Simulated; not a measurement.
**SnO: stress in a strained cell**

SnO is deformed so: zz strain of -1 %. What stress and forces result, by LAPW, PAW and all-electron datasets made for the crystal?

Computed with an electronic-structure code (DFT PBEsol, scalar-relativistic, unless a step's input says otherwise).

**Experimental background.**

The phase meant is tetragonal SnO (α-PbO type, P4/nmm). In ¹¹⁹Sn Mössbauer spectra of a reference powder, the major doublet has a quadrupole splitting of 1.38 ± 0.01 mm/s, stable from 20 to 300 K, and an isomer shift relative to BaSnO₃ that rises on cooling to 2.85 ± 0.01 mm/s at 20 K [1].

Resistivity of polycrystalline powder places the insulator–metal transition near 6 GPa, or near 5 GPa in the same paper's phase diagram [5]; earlier infrared and x-ray work quoted there gives about 5 GPa at room temperature, without structural change [5]. The superconducting onset is 1.3 K at 5.8 GPa and 1.7 K at 7.9 GPa, where zero resistivity is reached at 0.8 K [5]. By the criterion of a 10% resistivity drop, Tc peaks at 1.4 K at 9.3 GPa and falls to about 0.4 K at 16.2 GPa [5].

Tauc plots give an indirect gap of 0.68 eV from photoconductance of an ALD-grown transistor channel containing minority SnO₂, and a direct gap of 2.9 eV from absorption of an ALD film [6]. The exponent printed for the direct plot is that of an indirect gap, but the result lies near the usual direct gap of about 2.7 eV.

Unintentionally doped (001) MBE films have in-plane Seebeck coefficients at room temperature of 480 ± 45 and 523 ± 7 μV/K on YSZ(001), and 616 ± 26 μV/K for a textured film on Al₂O₃(0001), at Hall hole densities of 2.5, 3.8 and 4.8 × 10¹⁸ cm⁻³ respectively [2]. This rise with hole density is the reverse of simple single-band behaviour, so the films do not form a plain doping series.

A sputtered film annealed in air shows Raman peaks at 112.1 and 211 cm⁻¹, assigned to A1g and B1g respectively [4]; the positions are as usual, but the accepted labels are the reverse.

In mixed-valence films under copper oxide, the fitted Sn²⁺ 4d5/2 and 4d3/2 levels lie at 25.6 and 26.7 eV [4]. A calculation without spin-orbit coupling gives a single 4d level, to be compared with their weighted mean, about 0.4 eV deeper than 4d5/2.

Least secure are two XPS features of a mixed SnO₂/SnO powder: an O 1s component at 530.1 eV, which overlaps strongly with that of SnO₂, and a valence-band shoulder near 2.8 eV, attributed to Sn 5s-derived states of SnO by comparison with a summed spectrum [3].

Sources

[1] "Debye Temperature Evaluation for Secondary Battery Cathode of α-SnxFe1−xOOH Nanoparticles Derived from the 57Fe- and 119Sn-Mössbauer Spectra" (2024, doi:10.3390/ijms25052488)
[2] "Plasma-assisted molecular beam epitaxy of SnO(001) films: Metastability, hole transport properties, Seebeck coefficient, and effective hole mass" (2020, arXiv:2007.13448)
[3] "Structural and electronic phase evolution of Tin dioxide" (2016, arXiv:1606.08137)
[4] "Low Temperature Processed Complementary Metal Oxide Semiconductor (CMOS) Device by Oxidation Effect from Capping Layer" (2015, doi:10.1038/srep09617)
[5] "Superconductivity in SnO: a Nonmagnetic Analog to Fe-based Superconductors?" (2010, arXiv:1009.3787)
[6] "Defect density of states of tin oxide and copper oxide p-type thin-film transistors" (2024, arXiv:2412.09533)

This is context; the session makes no direct comparison.

## (1) Starting point

Symmetry: P4/nmm, No. 129, tetragonal system. Conventional cell: a = 3.802 Å, b = 3.802 Å, c = 4.836 Å, α = 90.00°, β = 90.00°, γ = 90.00°. Sn (site symmetry 4mm) is surrounded by 4 O at 2.22 Å. O (site symmetry -4m2) has 4 Sn at 2.22 Å as nearest neighbours.

Structure file:

```
CELL_PARAMETERS angstrom
3.80200 0.00000 0.00000
0.00000 3.80200 0.00000
0.00000 0.00000 4.83600
ATOMIC_POSITIONS crystal
Sn 0.00000 0.50000 0.23850
Sn 0.50000 0.00000 0.76150
O 0.00000 0.00000 0.00000
O 0.50000 0.50000 0.00000
```

Atoms are numbered in the order of the input: Sn1, Sn2, O3, O4.

## (2) After the deformation

Space group P4/nmm before, P4/nmm after.

## (3) Full-potential LAPW

input.yaml reads:

```yaml
crystal:
  lattice:
    - [3.802, 0.0, 0.0]
    - [0.0, 3.802, 0.0]
    - [0.0, 0.0, 4.78764]
  atoms:
    - { symbol: Sn, position: [0.0, 0.5, 0.2385] }
    - { symbol: Sn, position: [0.5, 0.0, 0.7615] }
    - { symbol: O, position: [0.0, 0.0, 0.0] }
    - { symbol: O, position: [0.5, 0.5, 0.0] }
kpoints:
  mp_grid: { grid: [8, 8, 6] }
  band_path:
    path:
      - [0.0, 0.0, 0.0]
      - [0.0, 0.5, 0.0]
      - [0.5, 0.5, 0.0]
      - [0.0, 0.0, 0.0]
      - [0.0, 0.0, 0.5]
      - [0.0, 0.5, 0.5]
      - [0.5, 0.5, 0.5]
      - [0.0, 0.0, 0.5]
      - [0.0, 0.5, 0.0]
    npoints: 5
scf:
  occupations: { method: fermi_dirac, width: 0.01 }
hamiltonian:
  xc: pbesol
  pseudopotentials: { kind: all_electron, lapw: { basis_error: 0.001 } }
output:
  forces: true
  stress: true
  eigenvalues: true
```

Started as:

```sh
dft run input.yaml --threads 1 --pin off --max-ram 6144MiB --backend cpu --events-out ev --progress --plain --runs-dir out
```

The log of the run:

```text
LAPW: plane waves up to 9.551 Å⁻¹, error target 1.0e-3 eV per atom; small_component_spin mean_spin; O in spheres of 0.983 Å, 8 of its electrons in bands, Dirac shells []; Sn in spheres of 1.235 Å, 32 of its electrons in bands, Dirac shells []
Engine: dft
Pseudopotentials: kind: all_electron
Pseudopotential: Sn, LAPW, valence charge 32, Koelling and Harmon's equation, gaussian nucleus
Pseudopotential: O, LAPW, valence charge 8, Koelling and Harmon's equation, gaussian nucleus
Functional definition: PBEsol
  exchange = pbesol_x
  correlation = pbesol_c
Crystal: 4 atoms, lattice volume = 69.206 Å³
Basis set: ecut = 347.5661656153524 eV, 1019 PW (Γ), exchange–correlation at level 2
Bands: 48, of which v1, the nominal top of the filled ones, is band 40 counted from 1 (39 counted from 0)
Symmetry: 16 space group operations
Space group: P4/nmm (ITA 129), of the structure as read, at distance tolerance 4.1e-5 Å
k-points: 60 of 384
Non-local potential: Sn, projectors of the file, none
Non-local potential: O, projectors of the file, none
Initial density: superposition of atomic densities (chi_scale 0.1, normalization cell, long waves kept (reshape's long-wave potential 0.22 eV rms))
Initial wavefunctions: plane waves of lowest kinetic energy (no species holds an atomic orbital)
Functional: x = pbesol(κ = 0.804, μ = 0.12345679012345678), c = pbesol(β = 0.046)
iter 1 solved again at ethr=8.63e-3 eV; its pass at ethr=1.00e-1 eV (dr2=6.90e0 eV) is discarded
SCF iter   1: F=—  HF=-340117.203101 eV  |F-HF|=—  |Δ(HF+E_count)|=         —  Δρ=8.52e-2  dr2=6.90e0  ethr=8.63e-3  ⟨swp⟩=2.0  Hψ=16876  notcnv=0
preconditioner: auto → Resta (q_TF=auto, 2.795 Å⁻¹)  ε∞=2.9  [insulator: Δε(μ)=0.944 eV  Ē_g=20.447 eV  σ=0.010 eV  W_gap=1.00  n_scr=28 (ndim 8)  ℏωp=28.2 eV  f_vac=0.073  D(μ)=0.00/eV (n_scr^D=0)  ε∞_Penn≈2.9]
iter 2 solved again at ethr=5.46e-4 eV; its pass at ethr=8.63e-3 eV (dr2=4.37e-1 eV) is discarded
SCF iter   2: F=—  HF=-340114.489573 eV  |F-HF|=—  |Δ(HF+E_count)|=    2.71e0  Δρ=2.30e-2  dr2=4.37e-1  ethr=5.46e-4  ⟨swp⟩=2.0  Hψ=14830  notcnv=0
SCF iter   3: F=—  HF=-340113.883483 eV  |F-HF|=—  |Δ(HF+E_count)|=   6.06e-1  Δρ=2.02e-2  dr2=3.69e-1  ethr=5.46e-4  ⟨swp⟩=3.0  Hψ=9518  notcnv=0
SCF iter   4: F=—  HF=-340113.835252 eV  |F-HF|=—  |Δ(HF+E_count)|=         —  Δρ=5.01e-3  dr2=3.34e-2  ethr=4.62e-4  ⟨swp⟩=2.9  Hψ=8139  notcnv=0
the basis was enlarged: its passes take 624.0 KiB over the memory plan, 1 of 1 planned eigensolver slots
SCF iter   5: F=—  HF=-340113.825109 eV  |F-HF|=—  |Δ(HF+E_count)|=   1.01e-2  Δρ=2.64e-3  dr2=7.76e-3  ethr=4.17e-5  ⟨swp⟩=2.1  Hψ=8652  notcnv=0
SCF iter   6: F=—  HF=-340113.821880 eV  |F-HF|=—  |Δ(HF+E_count)|=   3.23e-3  Δρ=4.37e-4  dr2=1.88e-4  ethr=9.70e-6  ⟨swp⟩=2.7  Hψ=8712  notcnv=0
SCF iter   7: F=—  HF=-340113.821867 eV  |F-HF|=—  |Δ(HF+E_count)|=   1.30e-5  Δρ=2.32e-4  dr2=5.60e-5  ethr=2.35e-7  ⟨swp⟩=2.0  Hψ=8165  notcnv=0
SCF iter   8: F=—  HF=-340113.821858 eV  |F-HF|=—  |Δ(HF+E_count)|=   8.34e-6  Δρ=6.59e-5  dr2=3.98e-6  ethr=7.00e-8  ⟨swp⟩=2.8  Hψ=8275  notcnv=0
SCF iter   9: F=—  HF=-340113.821859 eV  |F-HF|=—  |Δ(HF+E_count)|=   6.64e-7  Δρ=2.74e-5  dr2=8.78e-7  ethr=4.97e-9  ⟨swp⟩=3.0  Hψ=8360  notcnv=0
SCF iter  10: F=-340113.821859 eV  HF=-340113.821859 eV  |F-HF|=1.75e-9  |Δ(HF+E_count)|=   3.78e-9  Δρ=2.71e-6  dr2=7.15e-9  ethr=1.10e-9  ⟨swp⟩=3.0  Hψ=8320  notcnv=0
SCF 1 converged in 10 iterations: F = -340113.821859 eV  dr2 = 7.15e-9
NSCF: frozen V_eff on 41 k-points
SCF converged after 10 iterations
Free energy (F): -340113.821859 eV
Harris-Foulkes:  -340113.821859 eV  (|F-HF|=1.75e-9)
Internal energy: -340113.821640 eV  (E = F + TS)
E sigma→0 (E₀):  -340113.821750 eV
Entropy (-TS):   -0.000219 eV (-0.055 meV/atom)
Fermi energy:    12.348804 eV
--- Per-component energies (eV) ---
  E_band       = -12523.037992
  E_kinetic    = 357458.082048
  E_xc         = -9297.184877
  E_electrostatic = -688274.718811  (all electrons and nuclei)
  E_smearing   = -0.000219  (= −TS)
  E_closure    = 0.000000  (closes the sum)
  E_atoms      = -340089.634806  (free atoms, spherical and without spin; not in F)
  Σ components = -340113.821859   (vs F -340113.821859, Δ=0.00e0)
  Basis errors (estimates in eV, not in F): energy 4.4e-4 per atom: plane waves 4.0e-4 (2.4e-4 summed), levels above the bands 0.0e0, relativity 4.7e-8, radial functions 4.1e-5, core shells 3.1e-8; eigenvalues (radial functions only) 6.0e-6; not estimated: angular momenta, meshes, grids; target (lapw.basis_error) 1.0e-3; muffin-tin radii O 0.983 Å, Sn 1.235 Å
--- Forces (eV/Å), atoms counted from 1 ---
  atom   1  Sn     0.00000000     0.00000000     0.24579920
  atom   2  Sn     0.00000000     0.00000000    -0.24579920
  atom   3  O      0.00000000     0.00000000    -0.00000000
  atom   4  O      0.00000000     0.00000000     0.00000000
  max |Σ_I F_I| component: 5.20e-18 eV/Å
--- Stress (GPa, compression-positive) ---
        0.701882       0.000000       0.000000
        0.000000       0.701882       0.000000
        0.000000       0.000000       0.786300
  P = ⅓ Tr σ = 0.7300 GPa (7.300 kbar)
--- Band table (eV; the first three rows and the last of 60) ---
  k-point 0: bands = ["-492.3941", "-492.3941", "-456.1763", "-456.1763", "-456.1714", "-456.1714", "-456.1566", "-456.1566", "-456.1566", "-456.1566", "-456.1524", "-456.1524", "-116.8964", "-116.8963", "-72.7518", "-72.7518", "-72.7512", "-72.7512", "-72.7114", "-72.7104", "-9.6363", "-9.1729", "-9.1729", "-9.1649", "-9.1180", "-9.1144", "-9.0631", "-9.0565", "-9.0361", "-9.0361", "-7.9231", "-5.1558", "4.6266", "5.5910", "5.9374", "5.9374", "8.8111", "9.0904", "9.0904", "12.3341", "14.4407", "16.7061", "17.0032", "17.0032", "18.0798", "18.0798", "19.0453", "19.3951"]
  k-point 1: bands = ["-492.3941", "-492.3941", "-456.1763", "-456.1763", "-456.1714", "-456.1714", "-456.1566", "-456.1566", "-456.1566", "-456.1566", "-456.1524", "-456.1524", "-116.8964", "-116.8963", "-72.7517", "-72.7517", "-72.7512", "-72.7512", "-72.7113", "-72.7105", "-9.6317", "-9.1695", "-9.1662", "-9.1662", "-9.1145", "-9.1111", "-9.0664", "-9.0600", "-9.0437", "-9.0437", "-7.9123", "-5.1560", "3.9309", "5.9676", "5.9676", "6.5719", "8.7918", "9.0867", "9.0867", "12.1155", "14.0926", "16.2519", "16.2519", "16.7616", "18.9917", "18.9917", "18.9984", "19.6114"]
  k-point 2: bands = ["-492.3941", "-492.3941", "-456.1763", "-456.1763", "-456.1714", "-456.1714", "-456.1566", "-456.1566", "-456.1566", "-456.1566", "-456.1524", "-456.1524", "-116.8963", "-116.8963", "-72.7517", "-72.7517", "-72.7513", "-72.7513", "-72.7112", "-72.7106", "-9.6223", "-9.1791", "-9.1496", "-9.1496", "-9.1057", "-9.1018", "-9.0757", "-9.0688", "-9.0622", "-9.0622", "-7.8906", "-5.1564", "3.2704", "6.0295", "6.0295", "8.0618", "8.7540", "9.0783", "9.0783", "11.2184", "13.8760", "15.4976", "15.4976", "16.2814", "19.6791", "20.0987", "20.0987", "20.1147"]
  k-point 59: bands = ["-492.3941", "-492.3941", "-456.1763", "-456.1763", "-456.1714", "-456.1714", "-456.1566", "-456.1566", "-456.1566", "-456.1566", "-456.1524", "-456.1524", "-116.8963", "-116.8963", "-72.7519", "-72.7519", "-72.7515", "-72.7515", "-72.7109", "-72.7109", "-9.5499", "-9.5499", "-9.1271", "-9.1271", "-9.1001", "-9.1001", "-9.0720", "-9.0720", "-9.0334", "-9.0334", "-6.0768", "-6.0768", "3.2112", "3.2112", "6.6370", "6.6370", "9.6067", "9.6067", "9.7676", "9.7676", "14.6723", "14.6723", "16.4256", "16.4256", "17.9267", "17.9267", "22.5843", "22.5843"]
```

Run time: 75 s. Hardware: 1 thread of Arm Neoverse V2, shared host; peak memory 0.67 GiB.

In short: pressure 0.73 GPa; no gap; largest force 0.246 eV/Å.

## (4) PAW with frozen cores

input.yaml reads:

```yaml
crystal:
  lattice:
    - [3.802, 0.0, 0.0]
    - [0.0, 3.802, 0.0]
    - [0.0, 0.0, 4.78764]
  atoms:
    - { symbol: Sn, position: [0.0, 0.5, 0.2385] }
    - { symbol: Sn, position: [0.5, 0.0, 0.7615] }
    - { symbol: O, position: [0.0, 0.0, 0.0] }
    - { symbol: O, position: [0.5, 0.5, 0.0] }
kpoints:
  mp_grid: { grid: [8, 8, 6] }
scf:
  occupations: { method: fermi_dirac, width: 0.01 }
hamiltonian:
  xc: pbesol
  pseudopotentials: { kind: paw }
output:
  forces: true
  stress: true
  eigenvalues: true
  efg: { contact_densities: true }
  write_density: true
  write_potential: true
  elf: true
  volumetric_format: npy
```

Started as:

```sh
dft run input.yaml --threads 1 --pin off --max-ram 6144MiB --backend cpu --events-out ev --progress --plain --runs-dir out
```

The log of the run:

```text
Sn: output.efg is read without spin–orbit coupling, which moves field gradients at and beside such atoms by some per cent and up to a factor of two; PAW files take it under magnetization.noncollinear and magnetization.spin_orbit
Engine: dft
Pseudopotentials: kind: paw
Pseudopotential: Sn, paw, valence charge 14, recommended cutoff 420 eV (normal)
Pseudopotential: O, paw, valence charge 6, recommended cutoff 420 eV (normal)
Functional definition: PBEsol
  exchange = pbesol_x
  correlation = pbesol_c
Crystal: 4 atoms, lattice volume = 69.206 Å³
Basis set: ecut = 420 eV, 1337 PW (Γ), exchange–correlation on 54×54×72 points (8 copies of the dense FFT grid, shifted against one another)
Bands: 24, of which v1, the nominal top of the filled ones, is band 20 counted from 1 (19 counted from 0)
Symmetry: 16 space group operations
Space group: P4/nmm (ITA 129), of the structure as read, at distance tolerance 4.1e-5 Å
k-points: 60 of 384
Non-local potential: Sn, projectors of the file, l = 0: 2, l = 1: 2, l = 2: 2, l = 3: 2
Non-local potential: O, projectors of the file, l = 0: 2, l = 1: 2, l = 2: 1
PAW form: soft (Blöchl's): semilocal exchange-correlation on the pseudo side does not see the compensation charge
PAW frozen core: Sn, regenerated for the run's functional, and the local potential with it (the file was generated under x = pbe(κ = 0.804, μ = 0.2195149727645171), c = pbe(β = 0.06672455060314922))
PAW frozen core: O, regenerated for the run's functional, and the local potential with it (the file was generated under x = pbe(κ = 0.804, μ = 0.2195149727645171), c = pbe(β = 0.06672455060314922))
PAW one-centre angular grid: Sn, 590 points (default); XC on 64 Gauss nodes
PAW one-centre angular grid: O, 110 points (default); XC on 64 Gauss nodes
Initial density: superposition of atomic densities (neutral atoms: chi_scale 0, normalization atom), corrected by the library's trained network
Initial wavefunctions: pseudopotential atomic-orbital guess
Functional: x = pbesol(κ = 0.804, μ = 0.12345679012345678), c = pbesol(β = 0.046)
SCF iter   1: F=—  HF=-13021.443148 eV  |F-HF|=—  |Δ(HF+E_count)|=         —  Δρ=1.37e-2  dr2=1.09e-1  ethr=1.77e-3  ⟨swp⟩=6.2  Hψ=6655  notcnv=0
preconditioner: auto → LDOS  [insulator: Δε(μ)=0.354 eV  Ē_g=18.027 eV  σ=0.010 eV  W_gap=0.60  n_scr=18 (ndim 8)  ℏωp=28.2 eV  f_vac=0.017  D(μ)=0.68/eV (n_scr^D=2)  ε∞_Penn≈3.5  β→1.0]
SCF iter   2: F=—  HF=-13021.438942 eV  |F-HF|=—  |Δ(HF+E_count)|=   4.21e-3  Δρ=1.29e-2  dr2=8.07e-2  ethr=2.71e-4  ⟨swp⟩=3.2  Hψ=3493  notcnv=0
preconditioner: auto → Resta (q_TF=auto, 2.490 Å⁻¹)  ε∞=3.4  [insulator: Δε(μ)=0.078 eV  Ē_g=18.148 eV  σ=0.010 eV  W_gap=0.96  n_scr=18 (ndim 8)  ℏωp=28.2 eV  f_vac=0.012  D(μ)=0.05/eV (n_scr^D=0)  ε∞_Penn≈3.4  β→0.5]
SCF iter   3: F=—  HF=-13021.417103 eV  |F-HF|=—  |Δ(HF+E_count)|=   2.18e-2  Δρ=1.33e-3  dr2=4.16e-4  ethr=2.02e-4  ⟨swp⟩=2.1  Hψ=2220  notcnv=0
SCF iter   4: F=—  HF=-13021.417246 eV  |F-HF|=—  |Δ(HF+E_count)|=   1.43e-4  Δρ=4.14e-4  dr2=1.26e-4  ethr=1.04e-6  ⟨swp⟩=2.7  Hψ=2793  notcnv=0
SCF iter   5: F=—  HF=-13021.417224 eV  |F-HF|=—  |Δ(HF+E_count)|=   2.18e-5  Δρ=8.50e-5  dr2=5.85e-6  ethr=3.16e-7  ⟨swp⟩=2.1  Hψ=1888  notcnv=0
SCF iter   6: F=—  HF=-13021.417229 eV  |F-HF|=—  |Δ(HF+E_count)|=   4.56e-6  Δρ=3.31e-5  dr2=8.53e-7  ethr=1.46e-8  ⟨swp⟩=2.0  Hψ=1957  notcnv=0
SCF iter   7: F=—  HF=-13021.417229 eV  |F-HF|=—  |Δ(HF+E_count)|=   3.82e-8  Δρ=1.17e-5  dr2=1.23e-7  ethr=2.13e-9  ⟨swp⟩=2.3  Hψ=1824  notcnv=0
SCF iter   8: F=-13021.417229 eV  HF=-13021.417229 eV  |F-HF|=1.56e-9  |Δ(HF+E_count)|=   2.01e-8  Δρ=1.64e-6  dr2=1.50e-9  ethr=2.50e-10  ⟨swp⟩=8.9  Hψ=8760  notcnv=0
SCF 1 converged in 8 iterations: F = -13021.417229 eV  dr2 = 1.50e-9
SCF converged after 8 iterations
Free energy (F): -13021.417229 eV
Harris-Foulkes:  -13021.417229 eV  (|F-HF|=1.56e-9)
Internal energy: -13021.417006 eV  (E = F + TS)
E sigma→0 (E₀):  -13021.417117 eV
Entropy (-TS):   -0.000222 eV (-0.056 meV/atom)
Fermi energy:    10.018078 eV
--- Per-component energies (eV) ---
  E_band       = -182.946301
  E_kinetic    = 724.231244
  E_local      = -2637.751465  (includes V_loc(G=0)·N_el)
  E_nonlocal   = 36.401919
  E_hartree    = 1428.163592
  E_xc         = -904.493106
  E_vxc        = -381.142719  (∫ρ·V_xc dr)
  E_paw        = -8435.229103  (= ΣΔE_a)
  E_vpaw       = -781.016719  (= ΣTr[D̂ρ^β])
  E_aug_tail   = 0.004804  (compensation charges beyond the density's cutoff)
  E_ewald      = -3233.385147
  E_core_change = 0.640255  (= ΣΔE_core)
  E_smearing   = -0.000222  (= −TS)
  E_closure    = -0.000000  (closes the sum)
  Σ components = -13021.417229   (vs F -13021.417229, Δ=0.00e0)
--- Forces (eV/Å), atoms counted from 1 ---
  atom   1  Sn     0.00000000     0.00000000     0.24969349
  atom   2  Sn     0.00000000     0.00000000    -0.24969349
  atom   3  O      0.00000000     0.00000000    -0.00000000
  atom   4  O      0.00000000     0.00000000     0.00000000
  max |Σ_I F_I| component: 1.94e-16 eV/Å
--- Stress (GPa, compression-positive) ---
        0.733420       0.000000       0.000000
        0.000000       0.733420       0.000000
        0.000000       0.000000       0.805475
  P = ⅓ Tr σ = 0.7574 GPa (7.574 kbar)
--- PAW observables at the nuclei: V_zz in 10²¹ V/m², potentials from the cell's mean, atoms counted from 1 ---
  atom   1  Sn V_zz =   -16.862101   η = 0.0000   by run symmetry: allowed
            electrostatic potential = -8173.127383 V   contact ρ = 1234633.885384 e/Å³
  atom   2  Sn V_zz =   -16.862101   η = 0.0000   by run symmetry: allowed
            electrostatic potential = -8173.127383 V   contact ρ = 1234633.885384 e/Å³
  atom   3  O  V_zz =    -0.028340   η = 0.0000   by run symmetry: allowed
            electrostatic potential = -625.249071 V   contact ρ = 2145.597083 e/Å³
  atom   4  O  V_zz =    -0.028340   η = 0.0000   by run symmetry: allowed
            electrostatic potential = -625.249071 V   contact ρ = 2145.597083 e/Å³
--- Band table (eV; the first three rows and the last of 60) ---
  k-point 0: bands = ["-11.9666", "-11.4982", "-11.4982", "-11.4944", "-11.4480", "-11.4389", "-11.3875", "-11.3867", "-11.3612", "-11.3612", "-10.2563", "-7.4884", "2.2937", "3.2595", "3.6053", "3.6053", "6.4791", "6.7589", "6.7589", "10.0042", "12.1073", "14.3786", "14.6715", "14.6715"]
  k-point 1: bands = ["-11.9621", "-11.4991", "-11.4915", "-11.4915", "-11.4445", "-11.4355", "-11.3909", "-11.3902", "-11.3688", "-11.3688", "-10.2455", "-7.4886", "1.5983", "3.6353", "3.6353", "4.2397", "6.4598", "6.7553", "6.7553", "9.7847", "11.7606", "13.9216", "13.9216", "14.4341"]
  k-point 2: bands = ["-11.9526", "-11.5086", "-11.4748", "-11.4748", "-11.4358", "-11.4262", "-11.4001", "-11.3989", "-11.3873", "-11.3873", "-10.2238", "-7.4891", "0.9379", "3.6975", "3.6975", "5.7291", "6.4223", "6.7464", "6.7464", "8.8864", "11.5458", "13.1678", "13.1678", "13.9532"]
  k-point 59: bands = ["-11.8768", "-11.8768", "-11.4572", "-11.4572", "-11.4295", "-11.4295", "-11.3970", "-11.3970", "-11.3578", "-11.3578", "-8.4083", "-8.4083", "0.8777", "0.8777", "4.3048", "4.3048", "7.2767", "7.2767", "7.4364", "7.4364", "12.3410", "12.3410", "14.0936", "14.0936"]
```

Wall time 8 s (1 thread of Arm Neoverse V2, shared host); peak memory 0.41 GiB.

Read from it: pressure 0.76 GPa; no gap; largest force 0.250 eV/Å; Vzz Sn1 -16.86 (η = 0.00), O3 -0.03 (η = 0.00) (10²¹ V/m²).

Density in a lattice plane of the grid's cell (edges 3.80 and 4.79 Å, at 0.000 of the third edge), which holds Sn and O.

Ten even steps from '0' (0.02 e/Å³) to '9' (16.34 e/Å³):
```
33210000000000000123
21100000011100000011
00000001234321000000
00000002478742000000
00000002589852000000
00000001356531000000
00000000122210000000
00000000000000000000
00000000000000000000
00000000000000000000
00000000000000000000
00000000000000000000
00000000000000000000
00000000000000000000
00000000000000000000
00000000000000000000
00000000000000000000
21100000000000000011
33210000000000000123
44210000000000000124
```
Columns run along the first of these edges and rows up along the second, over one cell in 20 and 20 even steps from the bottom left corner. Atoms in the plane (fractional): Sn at (0.50, 0.76), O at (0.00, 0.00).

ELF in the same plane.

Ten even steps from '0' (0.00) to '9' (0.83):
```
67998522223222258997
99996322222222236999
99863222100012223689
66532231000001322356
22222331000001332222
11123442000002443211
00134444211124444310
00135555443445555310
00135666655566665310
00113678777778763110
00012357889887532100
00001124567654211000
00000011223221100000
11000000000000000001
22211000000000001122
66542100000000012456
99875310000000135789
99997521000001257999
67998631111111368997
25899631111111369985
```
Columns run along the first of these edges and rows up along the second, over one cell in 20 and 20 even steps from the bottom left corner. Atoms in the plane (fractional): Sn at (0.50, 0.76), O at (0.00, 0.00).

Both are smooth fields of the valence electrons: close to the nuclei they are not physical.

Outside the cores ELF peaks at 0.83 in the shell around O, 0.6 Å from O; 0.76 beside Sn, off the lines to its neighbours, 1.5 Å from Sn.

(Continued in part 2 of 2.)
